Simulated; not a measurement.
**CHI3: one species, many methods**

How much do the methods differ for CHI3? The plan is to run it at one geometry with functionals of several rungs and with coupled cluster. The yardstick is the atomisation energy at the CCSD(T) limit.

Method: functionals in def2-TZVPP, the program's frozen cores in correlated methods; program: unnamed code, Gaussian basis.

The runs, in order: LDA (SPW92), PBE-D4, revPBE-D4, BLYP-D4, r2SCAN-D4, B97M-V, PBE0-D4, B3LYP-D4, r2SCANh-D4, r2SCAN0-D4, HSE06-D4, BHLYP-D4, CAM-B3LYP-D4, LC-ωPBE, ωB97X-V, ωB97M-V, B2PLYP, PBE-QIDH; CCSD(T)/def2-SVP; CCSD(T)/def2-TZVPP; MP2/def2-QZVPP; extrapolation to the limit; RPA on PBE.

## (1) The relaxed structure

An earlier PBE0-D4 in a triple-zeta def2 set relaxation fixed the geometry. I takes the def2 core potential; no spin-orbit term is included.

SMILES `IC(I)I`, 5 atoms, charge 0, spin multiplicity 1.

Atoms are counted from 1 here; the program's logs count them from 0.

Bond lengths: I1–C2 2.129 Å, C2–I3 2.129 Å, C2–I4 2.129 Å, C2–H5 1.083 Å. Angles: I1–C2–I3 112.7°, I1–C2–I4 112.7°, I1–C2–H5 106.0°, I3–C2–I4 112.7°, I3–C2–H5 106.0°, I4–C2–H5 106.0°.

## (2) LDA

This LDA is Slater exchange with PW92 correlation.

The input, in.yaml:

```yaml
crystal:
  periodic: [false, false, false]
  atoms:
    - {symbol: I, position_ang: [-0.690204, 1.377791, 1.419992]}
    - {symbol: C, position_ang: [0.062287, 0.080123, -0.090838]}
    - {symbol: I, position_ang: [1.554310, -1.251553, 0.639411]}
    - {symbol: I, position_ang: [-1.484149, -0.923943, -1.155334]}
    - {symbol: H, position_ang: [0.557745, 0.717583, -0.813232]}
basis:
  gaussian: {orbitals: def2-TZVPP}
hamiltonian: {xc: lda}
output: {orbitals: {seedname: orbitals}}
```

The run is started by

```bash
dft run in.yaml --threads 4 --pin off --events-out ev --progress --plain --max-ram 10444MiB
```

After this run come: PBE-D4 (GGA); revPBE-D4 (GGA); BLYP-D4 (GGA); r2SCAN-D4 (meta-GGA); B97M-V (meta-GGA); B3LYP-D4 (hybrid); r2SCANh-D4 (hybrid); r2SCAN0-D4 (hybrid); HSE06-D4 (hybrid); BHLYP-D4 (hybrid); CAM-B3LYP-D4 (range-separated); LC-ωPBE (range-separated); ωB97X-V (range-separated); ωB97M-V (range-separated); B2PLYP (double hybrid); PBE-QIDH (double hybrid); CCSD(T) in def2-SVP; CCSD(T) in def2-TZVPP; MP2 in def2-QZVPP; RPA on PBE orbitals.

**Question.** What will the summary of the whole plan be? Wanted: atomisation energy, CCSD(T)/CBS; farthest beyond LDA; mean size of error, GGA; mean size of error, meta-GGA; mean size of error, hybrid; mean size of error, range-separated; mean size of error, double hybrid; gap, smallest and largest; T1 diagnostic.

**Answer**, as computed:

| quantity | value |
| --- | --- |
| atomisation energy, CCSD(T)/CBS | 1182.2 kJ/mol |
| functionals within 11.8 kJ/mol (1.0 %) | revPBE-D4 |
| farthest beyond LDA | BHLYP-D4 (-116.6 kJ/mol) |
| mean size of error, GGA | 27.7 kJ/mol |
| mean size of error, meta-GGA | 42.4 kJ/mol |
| mean size of error, hybrid | 53.0 kJ/mol |
| mean size of error, range-separated | 67.9 kJ/mol |
| mean size of error, double hybrid | 48.2 kJ/mol |
| gap, smallest and largest | 2.58 eV (BLYP-D4), 9.37 eV (LC-ωPBE) |
| T1 diagnostic | 0.0088 |
| triples share of the correlation energy | 2.6 % |

LDA overbinds by 236.0 kJ/mol (20 %). PBE-D4 misses by +36.0 kJ/mol. Double hybrids carry the basis error of their MP2 part in triple zeta, and no dispersion term here, so their miss is partly the set-up's. Taken by rung, GGA functionals do best (27.7 kJ/mol on average) and range-separated ones worst beyond LDA (67.9 kJ/mol). The reference freezes the cores and leaves out spin-orbit coupling and excitations past (T), and its outer-core shells are covered unevenly, so misses under about 11.8 kJ/mol can't be ranked. All levels share the lack of spin-orbit coupling, which lowers the free heavy atoms and so the true binding. Hartree-Fock recovers 55 % of the binding; the rest is correlation. CCSD(T) in def2-SVP is off by -165.8 kJ/mol, so the small basis spoils what the method gains. Orbital gaps span 2.6 to 9.4 eV; exact exchange widens them. Against the measured enthalpy of formation, CCSD(T)/CBS is off by -147.7 kJ/mol and PBE-D4 by -183.7 kJ/mol. Left out at every level are anharmonicity, which would lower the calculated values a little, and the spin-orbit lowering of the I, C atoms, which would raise them by several kJ/mol an atom or more for Cl, Br and I; core-valence correlation, missing in the reference, would lower it. Correlated methods include outer-core shells of I, which these sets cover unevenly.

**Sources of the measured values.**

From CRC Handbook of Chemistry and Physics, for the gas of CHI3 at 298.15 K: enthalpy of formation 251 kJ/mol.

Timing: 23 of the runs behind this (inputs of 5 atoms) took 1.3 s to 4.3 min of wall time each (median 6 s), on 4 threads of Arm Neoverse V1. For example: revPBE-D4/def2-TZVPP single point, 2.1 s; LC-wPBE/def2-TZVPP single point, 2.7 s; B3LYP-D4/def2-TZVPP single point, 5 s; r2SCAN0-D4/def2-TZVPP single point, 6.5 s; wB97M-V/def2-TZVPP single point, 14 s; CCSD(T)/def2-TZVPP single point, 4.3 min. Each time covers all that its run computed. The hosts were shared, so the times are rough. The program was a development build.
